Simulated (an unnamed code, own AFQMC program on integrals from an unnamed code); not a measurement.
**TiO (singlet): AFQMC on the coupled-cluster ladder at distance Ti1–O2 = 1.930 Å, def2-SVP**

Aim: compute TiO (singlet) with auxiliary-field quantum Monte Carlo on the same integrals as coupled cluster, and set the energies side by side.

Program: unnamed code, Gaussian basis, and an in-house AFQMC program on its integrals; all values are calculated. Level of theory: def2-SVP, frozen cores. These are calculated values, not measurements.

The runs, in order: PBE (unrestricted); r2SCAN (unrestricted); PBE0 (unrestricted); B3LYP (unrestricted); wB97M-V (unrestricted); B2PLYP (unrestricted); CCSD(T) on RHF; CCSDT(Q) on RHF; UHF; CCSD(T) on UHF; CCSDT(Q) on UHF; Phaseless AFQMC, CISD trial on UHF; Phaseless AFQMC, single-determinant trial on UHF.

15 further runs of the same task are left out: 15 that didn't finish.

## (1) The geometry

The geometry derives from a PBE0/def2-TZVP stationary point (not a proven minimum). One bond is set to the value named and the two fragments are kept rigid.

2 atoms, charge 0, spin multiplicity 1.

Atoms are counted from 1 here; the program's logs count them from 0.

Bond lengths: Ti1–O2 1.930 Å.

## (2) PBE (unrestricted)

The input, in.yaml:

```yaml
crystal:
  periodic: [false, false, false]
  atoms:
    - {symbol: Ti, position_ang: [0.000000, 0.000000, 0.000000]}
    - {symbol: O, position_ang: [0.000000, 0.000000, 1.930000]}
basis:
  gaussian: {orbitals: def2-SVP}
magnetization: {spin_polarized: true, initial_magnetization: 0}
hamiltonian: {xc: {name: PBE}}
output: {orbitals: {seedname: orbitals}}
```

On the command line:

```bash
dft run in.yaml --threads 1 --pin off --events-out ev --progress --plain --max-ram 1382MiB
```

Log:

```text
Functional definition: PBE
  name "PBE"
  cite "Perdew, Burke & Ernzerhof, Phys. Rev. Lett. 77, 3865 (1996) doi:10.1103/PhysRevLett.77.3865"
  parent pbe
  parameter kappa = 0.804
  parameter beta = 0.06672455060314922
  exchange = pbe_x(kappa = kappa, mu = beta*pi^2/3)
  correlation = pbe_c(beta = beta)
523 factors; their error is unknown
mean field evaluation 1: about -25133.1615 eV, gradient 5.2e1 eV
mean field evaluation 2: about -24896.7449 eV, gradient 1.4e2 eV
mean field evaluation 4: about -25066.8900 eV, gradient 1.6e2 eV
mean field evaluation 8: about -25145.0534 eV, gradient 1.8e-1 eV
mean field evaluation 16: about -25146.5495 eV, gradient 1.2e0 eV
mean field evaluation 32: about -25147.0258 eV, gradient 3.4e-4 eV
mean field evaluation 64: about -25147.0254 eV, gradient 1.6e-1 eV
mean field evaluation 96: about -25147.0258 eV, gradient 2.5e-6 eV
mean field evaluation 128: about -25147.0344 eV, gradient 2.3e0 eV
mean field evaluation 160: about -25145.2827 eV, gradient 1.4e1 eV
mean field evaluation 192: about -25147.0258 eV, gradient 2.6e-6 eV
mean field evaluation 224: about -25145.9974 eV, gradient 3.4e-2 eV
mean field -25147.02584576 eV, -924.1361545655 hartree, gradient 8.7e-6 eV, S^2 1.015986; 11 other end points of the search recorded, 0 dependent functions left out
reference -25147.02589486 eV, -924.1361563699 hartree; 15, 15 occupied and 30, 30 virtual orbitals, 523 factors
Total energy: -25147.02589486 eV, -924.1361563699 hartree
```

It took 29 s on 1 thread of Arm Neoverse V1, shared host.

From the report: ⟨S²⟩ of the determinant 1.016 (pure singlet: 0.00). The determinant is far from a pure spin state, so its energy mixes those of several spin states (harmless only where they are near-degenerate, as at dissociation).

## (3) r2SCAN (unrestricted)

in.yaml: that of step 2 with these lines changed.

```diff
@@ -8,3 +8,2 @@
 magnetization: {spin_polarized: true, initial_magnetization: 0}
-hamiltonian: {xc: {name: PBE}}
-output: {orbitals: {seedname: orbitals}}
+hamiltonian: {xc: {name: r2SCAN}}
```

Launched as before.

Log (excerpt; [...] marks lines left out):

```text
Functional definition: r2SCAN
  name "r2SCAN"
  cite "Furness, Kaplan, Ning, Perdew & Sun, J. Phys. Chem. Lett. 11, 8208 (2020) doi:10.1021/acs.jpclett.0c02405"
  cite "Furness, Kaplan, Ning, Perdew & Sun, J. Phys. Chem. Lett. 11, 9248 (2020) doi:10.1021/acs.jpclett.0c03077"
  parent r2scan
[...]
523 factors; their error is unknown
[...]
mean field -25153.05549629 eV, -924.3577401351 hartree, gradient 1.6e-6 eV, S^2 1.084810; 10 other end points of the search recorded, 0 dependent functions left out
reference -25153.05554618 eV, -924.3577419687 hartree; 15, 15 occupied and 30, 30 virtual orbitals, 523 factors
Total energy: -25153.05554618 eV, -924.3577419687 hartree
```

It took 66 s on 1 thread of Arm Neoverse V1, shared host.

From the report: ⟨S²⟩ of the determinant 1.085 (pure singlet: 0.00). The determinant is far from a pure spin state, so its energy mixes those of several spin states (harmless only where they are near-degenerate, as at dissociation).

## (4) PBE0 (unrestricted)

in.yaml: that of step 3 with these lines changed.

```diff
@@ -8,2 +8,3 @@
 magnetization: {spin_polarized: true, initial_magnetization: 0}
-hamiltonian: {xc: {name: r2SCAN}}
+hamiltonian: {xc: {name: PBE0}}
+output: {orbitals: {seedname: orbitals}}
```

The command is unchanged.

Log (excerpt; [...] marks lines left out):

```text
Functional definition: PBE0
  name "PBE0"
  cite "Adamo & Barone, J. Chem. Phys. 110, 6158 (1999) doi:10.1063/1.478522"
  cite "Perdew, Burke & Ernzerhof, Phys. Rev. Lett. 77, 3865 (1996) doi:10.1103/PhysRevLett.77.3865"
  parent pbe
[...]
476 factors; integrals over basis functions are off by at most 1.3e-3 eV
[...]
mean field -25146.88626928 eV, -924.1310252245 hartree, gradient 2.1e-5 eV, S^2 1.089824; 7 other end points of the search recorded, 0 dependent functions left out
reference -25146.88630655 eV, -924.1310265939 hartree; 15, 15 occupied and 30, 30 virtual orbitals, 476 factors
Total energy: -25146.88630655 eV, -924.1310265939 hartree
```

It took 9 s on 1 thread of Arm Neoverse V1, shared host.

From the report: ⟨S²⟩ of the determinant 1.090 (pure singlet: 0.00). The determinant is far from a pure spin state, so its energy mixes those of several spin states (harmless only where they are near-degenerate, as at dissociation).

## (5) B3LYP (unrestricted)

in.yaml: that of step 4 with these lines changed.

```diff
@@ -8,3 +8,2 @@
 magnetization: {spin_polarized: true, initial_magnetization: 0}
-hamiltonian: {xc: {name: PBE0}}
-output: {orbitals: {seedname: orbitals}}
+hamiltonian: {xc: {name: B3LYP}}
```

The command is unchanged.

Log (excerpt; [...] marks lines left out):

```text
Functional definition: B3LYP
  name "B3LYP"
  cite "Stephens, Devlin, Chabalowski & Frisch, J. Phys. Chem. 98, 11623 (1994) doi:10.1021/j100096a001"
  cite "Becke, Phys. Rev. A 38, 3098 (1988) doi:10.1103/PhysRevA.38.3098"
  cite "Lee, Yang & Parr, Phys. Rev. B 37, 785 (1988) doi:10.1103/PhysRevB.37.785"
  cite "Vosko, Wilk & Nusair, Can. J. Phys. 58, 1200 (1980) doi:10.1139/p80-159"
[...]
476 factors; integrals over basis functions are off by at most 1.3e-3 eV
[...]
mean field -25155.22326412 eV, -924.4374041337 hartree, gradient 7.1e-6 eV, S^2 1.059272; 11 other end points of the search recorded, 0 dependent functions left out
reference -25155.22346397 eV, -924.4374114782 hartree; 15, 15 occupied and 30, 30 virtual orbitals, 476 factors
Total energy: -25155.22346397 eV, -924.4374114782 hartree
```

Wall time 11 s (1 thread of Arm Neoverse V1, shared host).

From the report: ⟨S²⟩ of the determinant 1.059 (pure singlet: 0.00). The determinant is far from a pure spin state, so its energy mixes those of several spin states (harmless only where they are near-degenerate, as at dissociation).

## (6) wB97M-V (unrestricted)

in.yaml: that of step 5 with these lines changed.

```diff
@@ -8,2 +8,3 @@
 magnetization: {spin_polarized: true, initial_magnetization: 0}
-hamiltonian: {xc: {name: B3LYP}}
+hamiltonian: {xc: {name: wB97M-V}}
+output: {orbitals: {seedname: orbitals}}
```

Launched as before.

Log (excerpt; [...] marks lines left out):

```text
Functional definition: wB97M-V
  name "wB97M-V"
  cite "Mardirossian & Head-Gordon, J. Chem. Phys. 144, 214110 (2016) doi:10.1063/1.4952647"
  cite "Becke, J. Chem. Phys. 107, 8554 (1997) doi:10.1063/1.475007"
  cite "Vydrov & Van Voorhis, J. Chem. Phys. 133, 244103 (2010) doi:10.1063/1.3521275"
  # Of w^i u^j: cxij and so on, Table III.
[...]
  gx(w, u) = 1 - cx + cx01*u + cx10*w
  gss(w, u) = css00 + css04*u^4 + css10*w + css20*w^2 + css43*w^4*u^3
  gos(w, u) = cos00 + cos10*w + (cos20 + cos21*u)*w^2 + (cos60 + cos61*u)*w^6
[...]
      + integral(e_c_pw_mod_opposite_spin*gos(b97_w_opposite, b97_u_opposite)) + vv10(b, c)
476 factors; integrals over basis functions are off by at most 1.3e-3 eV
88 factors; integrals over basis functions are off by at most 3.6e-4 eV
[...]
mean field -25152.30677333 eV, -924.3302250742 hartree, gradient 1.9e-5 eV, S^2 1.097538; 6 other end points of the search recorded, 0 dependent functions left out
reference -25152.30681267 eV, -924.3302265196 hartree; 15, 15 occupied and 30, 30 virtual orbitals, 476 factors
Total energy: -25152.30681267 eV, -924.3302265196 hartree
```

It took 29 s on 1 thread of Arm Neoverse V1, shared host.

From the report: ⟨S²⟩ of the determinant 1.098 (pure singlet: 0.00). The determinant is far from a pure spin state, so its energy mixes those of several spin states (harmless only where they are near-degenerate, as at dissociation).

## (7) B2PLYP (unrestricted)

in.yaml: that of step 6 with these lines changed.

```diff
@@ -8,3 +8,3 @@
 magnetization: {spin_polarized: true, initial_magnetization: 0}
-hamiltonian: {xc: {name: wB97M-V}}
-output: {orbitals: {seedname: orbitals}}
+hamiltonian: {xc: {name: B2PLYP}}
+correlation: {electrons: outside_noble_gas}
```

The command is unchanged.

Log (excerpt; [...] marks lines left out):

```text
Functional definition: B2PLYP
  name "B2PLYP"
  cite "Grimme, J. Chem. Phys. 124, 034108 (2006) doi:10.1063/1.2148954"
  cite "Becke, Phys. Rev. A 38, 3098 (1988) doi:10.1103/PhysRevA.38.3098"
  cite "Lee, Yang & Parr, Phys. Rev. B 37, 785 (1988) doi:10.1103/PhysRevB.37.785"
[...]
476 factors; integrals over basis functions are off by at most 1.3e-3 eV
[...]
mean field -25143.59224836 eV, -924.0099721884 hartree, gradient 6.8e-6 eV, S^2 1.771412; 19 other end points of the search recorded, 0 dependent functions left out
10 core orbitals not correlated: weight in the atoms' cores, before any rotation towards them, 0.995 or more for the frozen orbitals, at most 0.004 for the correlated occupied ones
reference -25143.59236619 eV, -924.0099765184 hartree; 5, 5 occupied and 30, 30 virtual orbitals, 476 factors
second order -7.32436622 eV of doubles, -0.00000000 eV of singles
Total energy: -25145.56994507 eV, -924.0826512018 hartree
```

Wall time 47 s (1 thread of Arm Neoverse V1, shared host).

From the report: ⟨S²⟩ of the determinant 1.771 (pure singlet: 0.00). The determinant is far from a pure spin state, so its energy mixes those of several spin states (harmless only where they are near-degenerate, as at dissociation).

## (8) CCSD(T) on RHF

The input, in.yaml:

```yaml
crystal:
  periodic: [false, false, false]
  atoms:
    - {symbol: Ti, position_ang: [0.000000, 0.000000, 0.000000]}
    - {symbol: O, position_ang: [0.000000, 0.000000, 1.930000]}
basis:
  gaussian: {orbitals: def2-SVP}
magnetization: {spin_polarized: false}
correlation: {method: ccsd_t, electrons: outside_noble_gas, hamiltonian_folder: ham}
```

Launched as before.

Log (excerpt; [...] marks lines left out):

```text
Functional definition: HF
  name "HF"
  cite "Fock, Z. Phys. 61, 126 (1930) doi:10.1007/BF01340294"
  parent pbe
[...]
476 factors; integrals over basis functions are off by at most 1.3e-3 eV
[...]
mean field -25114.43680150 eV, -922.9385292784 hartree, gradient 2.0e-6 eV, S^2 0.000000; 17 other end points of the search recorded, 0 dependent functions left out; unrestricted orbitals would lower it
[...]
determinant -25114.43680150 eV, -922.9385292784 hartree, with singles and doubles -25122.06813685 eV, -923.2189756797 hartree
determinant -25113.99795163 eV, -922.9224018433 hartree, with singles and doubles -25122.94129195 eV, -923.2510635380 hartree
determinant -25113.01561026 eV, -922.8863014637 hartree, with singles and doubles -25120.81013713 eV, -923.1727450428 hartree
determinant -25108.98198510 eV, -922.7380684730 hartree, with singles and doubles -25114.82882682 eV, -922.9529359433 hartree
[...]
unrestricted determinant -25118.19404462 eV, -923.0766054163 hartree, S^2 1.9267
10 core orbitals not correlated: weight in the atoms' cores, before any rotation towards them, 0.997 or more for the frozen orbitals, at most 0.002 for the correlated occupied ones
reference -25113.99795163 eV, -922.9224018433 hartree; 5, 5 occupied and 30, 30 virtual orbitals, 476 factors
second order -8.88039030 eV of doubles, -0.00000000 eV of singles
cycle   1  -8.99629706 eV  change   -5.3e-2 eV  update   2.3e-2
[...]
cycle  19  -9.08644715 eV  change    5.6e-7 eV  update   1.5e-6
perturbative correction -1.20964462 eV, -0.0444536198 hartree
WARN: the results are in doubt because among natural orbitals full CI differs from the method by -0.132 eV
Total energy: -25124.29404340 eV, -923.3007762368 hartree
In doubt: among natural orbitals full CI differs from the method by -0.132 eV
```

It took 15 s on 1 thread of Arm Neoverse V1, shared host.

From the report: correlation -10.2961 eV; T1 0.131; largest double amplitude 0.12. Mind the lines of doubt at the end of the log.

This run also writes the integrals to the folder ham.

## (9) CCSDT(Q) on RHF

in.yaml: that of step 8 with these lines changed.

```diff
@@ -8,2 +8,2 @@
 magnetization: {spin_polarized: false}
-correlation: {method: ccsd_t, electrons: outside_noble_gas, hamiltonian_folder: ham}
+correlation: {method: ccsdt_q, electrons: outside_noble_gas}
```

Same command.

Log (excerpt; [...] marks lines left out):

```text
Functional definition: HF
  name "HF"
  cite "Fock, Z. Phys. 61, 126 (1930) doi:10.1007/BF01340294"
  parent pbe
[...]
828 factors; integrals over basis functions are off by at most 9.6e-8 eV
[...]
mean field -25114.43687473 eV, -922.9385319697 hartree, gradient 2.7e-6 eV, S^2 0.000000; 17 other end points of the search recorded, 0 dependent functions left out; unrestricted orbitals would lower it
[...]
determinant -25114.43687473 eV, -922.9385319697 hartree, with singles and doubles -25122.06824252 eV, -923.2189795630 hartree
determinant -25113.99803007 eV, -922.9224047257 hartree, with singles and doubles -25122.94148175 eV, -923.2510705129 hartree
determinant -25113.01567555 eV, -922.8863038632 hartree, with singles and doubles -25120.81025095 eV, -923.1727492258 hartree
determinant -25108.98204980 eV, -922.7380708510 hartree, with singles and doubles -25114.82898398 eV, -922.9529417187 hartree
unrestricted determinant -25118.19411479 eV, -923.0766079952 hartree, S^2 1.9267
10 core orbitals not correlated: weight in the atoms' cores, before any rotation towards them, 0.997 or more for the frozen orbitals, at most 0.002 for the correlated occupied ones
reference -25113.99803007 eV, -922.9224047257 hartree; 5, 5 occupied and 30, 30 virtual orbitals, 828 factors
second order -8.88050543 eV of doubles, -0.00000000 eV of singles
cycle   1  -7.07217300 eV  change     1.8e0 eV  update   3.8e-1
[...]
cycle  40  -10.42815574 eV  change   -1.1e-6 eV  update   7.7e-7
perturbative correction -0.95391910 eV, -0.0350558805 hartree
WARN: the results are in doubt because among natural orbitals full CI differs from the method by +0.671 eV
Total energy: -25125.38010491 eV, -923.3406882612 hartree
In doubt: among natural orbitals full CI differs from the method by +0.671 eV
```

Wall time 24 s (1 thread of Arm Neoverse V1, shared host).

From the report: correlation -11.3821 eV; T1 0.165; largest double amplitude 0.15. The program marks this result as in doubt; its last lines say why.

## (10) UHF

The input, in.yaml:

```yaml
crystal:
  periodic: [false, false, false]
  atoms:
    - {symbol: Ti, position_ang: [0.000000, 0.000000, 0.000000]}
    - {symbol: O, position_ang: [0.000000, 0.000000, 1.930000]}
basis:
  gaussian: {orbitals: def2-SVP}
magnetization: {spin_polarized: true, initial_magnetization: 0}
hamiltonian: {xc: hf}
output: {orbitals: {seedname: orbitals}}
```

The command is unchanged.

Log (excerpt; [...] marks lines left out):

```text
Functional definition: HF
  name "HF"
  cite "Fock, Z. Phys. 61, 126 (1930) doi:10.1007/BF01340294"
  parent pbe
[...]
476 factors; integrals over basis functions are off by at most 1.3e-3 eV
[...]
mean field -25118.19404462 eV, -923.0766054164 hartree, gradient 1.3e-6 eV, S^2 1.926657; 27 other end points of the search recorded, 0 dependent functions left out
reference -25118.19404462 eV, -923.0766054164 hartree; 15, 15 occupied and 30, 30 virtual orbitals, 476 factors
Total energy: -25118.19404462 eV, -923.0766054164 hartree
```

It took 8 s on 1 thread of Arm Neoverse V1, shared host.

From the report: ⟨S²⟩ of the determinant 1.927 (pure singlet: 0.00). The determinant is far from a pure spin state, so its energy mixes those of several spin states (harmless only where they are near-degenerate, as at dissociation).

## (11) CCSD(T) on UHF

in.yaml: that of step 10 with these lines changed.

```diff
@@ -8,3 +8,2 @@
 magnetization: {spin_polarized: true, initial_magnetization: 0}
-hamiltonian: {xc: hf}
-output: {orbitals: {seedname: orbitals}}
+correlation: {method: ccsd_t, electrons: outside_noble_gas, hamiltonian_folder: ham}
```

The command is unchanged.

Log (excerpt; [...] marks lines left out):

```text
Functional definition: HF
  name "HF"
  cite "Fock, Z. Phys. 61, 126 (1930) doi:10.1007/BF01340294"
  parent pbe
[...]
476 factors; integrals over basis functions are off by at most 1.3e-3 eV
[...]
mean field -25118.19404462 eV, -923.0766054164 hartree, gradient 1.2e-6 eV, S^2 1.926657; 81 other end points of the search recorded, 0 dependent functions left out
determinant -25118.19404462 eV, -923.0766054164 hartree, with singles and doubles -25123.96832530 eV, -923.2888063174 hartree
determinant -25118.07758534 eV, -923.0723256169 hartree, with singles and doubles -25124.01051118 eV, -923.2903566201 hartree
determinant -25117.69171517 eV, -923.0581451497 hartree, with singles and doubles -25123.78989909 eV, -923.2822492751 hartree
determinant -25117.64079897 eV, -923.0562740137 hartree, with singles and doubles -25123.82562459 eV, -923.2835621629 hartree
[...]
determinant -25116.61103994 eV, -923.0184310675 hartree, with singles and doubles -25122.78232042 eV, -923.2452214420 hartree
determinant -25116.37596575 eV, -923.0097922503 hartree, with singles and doubles -25123.03501924 eV, -923.2545079521 hartree
determinant -25113.99795163 eV, -922.9224018433 hartree, with singles and doubles -25122.94294741 eV, -923.2511243748 hartree
10 core orbitals not correlated: weight in the atoms' cores, before any rotation towards them, 0.991 or more for the frozen orbitals, at most 0.008 for the correlated occupied ones
reference -25118.19404462 eV, -923.0766054164 hartree; 5, 5 occupied and 30, 30 virtual orbitals, 476 factors
second order -4.76405877 eV of doubles, -0.00000000 eV of singles
cycle   1  -6.23517413 eV  change   -7.2e-7 eV  update   5.8e-6
perturbative correction -0.58763194 eV, -0.0215950754 hartree
WARN: the results are in doubt because among natural orbitals full CI differs from the method by +0.221 eV
Total energy: -25125.01685069 eV, -923.3273389146 hartree
In doubt: among natural orbitals full CI differs from the method by +0.221 eV
```

It took 63 s on 1 thread of Arm Neoverse V1, shared host.

From the report: ⟨S²⟩ of the determinant 1.927 (pure singlet: 0.00); correlation -6.8228 eV; T1 0.152; largest double amplitude 0.19. The determinant is far from a pure spin state, so its energy mixes those of several spin states (harmless only where they are near-degenerate, as at dissociation). Mind the lines of doubt at the end of the log.

This run also writes the integrals to the folder ham.

## (12) CCSDT(Q) on UHF

in.yaml: that of step 11 with these lines changed.

```diff
@@ -8,2 +8,2 @@
 magnetization: {spin_polarized: true, initial_magnetization: 0}
-correlation: {method: ccsd_t, electrons: outside_noble_gas, hamiltonian_folder: ham}
+correlation: {method: ccsdt_q, electrons: outside_noble_gas}
```

The command is unchanged.

Log (excerpt; [...] marks lines left out):

```text
Functional definition: HF
  name "HF"
  cite "Fock, Z. Phys. 61, 126 (1930) doi:10.1007/BF01340294"
  parent pbe
[...]
828 factors; integrals over basis functions are off by at most 9.6e-8 eV
[...]
mean field -25118.19411479 eV, -923.0766079952 hartree, gradient 9.5e-7 eV, S^2 1.926656; 79 other end points of the search recorded, 0 dependent functions left out
determinant -25118.19411479 eV, -923.0766079952 hartree, with singles and doubles -25123.96842513 eV, -923.2888099860 hartree
determinant -25118.07765501 eV, -923.0723281772 hartree, with singles and doubles -25124.01060908 eV, -923.2903602178 hartree
determinant -25117.69179373 eV, -923.0581480365 hartree, with singles and doubles -25123.78999245 eV, -923.2822527061 hartree
determinant -25117.64087762 eV, -923.0562769039 hartree, with singles and doubles -25123.82571567 eV, -923.2835655101 hartree
[...]
determinant -25116.37603526 eV, -923.0097948046 hartree, with singles and doubles -25123.03521670 eV, -923.2545152088 hartree
determinant -25113.99803007 eV, -922.9224047257 hartree, with singles and doubles -25122.94313571 eV, -923.2511312950 hartree
10 core orbitals not correlated: weight in the atoms' cores, before any rotation towards them, 0.991 or more for the frozen orbitals, at most 0.008 for the correlated occupied ones
reference -25118.19411479 eV, -923.0766079952 hartree; 5, 5 occupied and 30, 30 virtual orbitals, 828 factors
second order -4.76409291 eV of doubles, -0.00000000 eV of singles
cycle   1  -4.99555276 eV  change   -2.3e-1 eV  update   1.0e-1
[...]
cycle   9  -7.10458839 eV  change    3.4e-7 eV  update   1.2e-7
perturbative correction -0.44734100 eV, -0.0164394785 hartree
WARN: the results are in doubt because among natural orbitals full CI differs from the method by +0.699 eV
Total energy: -25125.74604418 eV, -923.3541362813 hartree
In doubt: among natural orbitals full CI differs from the method by +0.699 eV
```

Wall time 2.2 min (1 thread of Arm Neoverse V1, shared host); peak memory 0.32 GiB.

From the report: ⟨S²⟩ of the determinant 1.927 (pure singlet: 0.00); correlation -7.5519 eV; T1 0.220; largest double amplitude 0.31. The determinant is far from a pure spin state, so its energy mixes those of several spin states (harmless only where they are near-degenerate, as at dissociation). Mind the lines of doubt at the end of the log.

(Continued in part 2 of 2.)
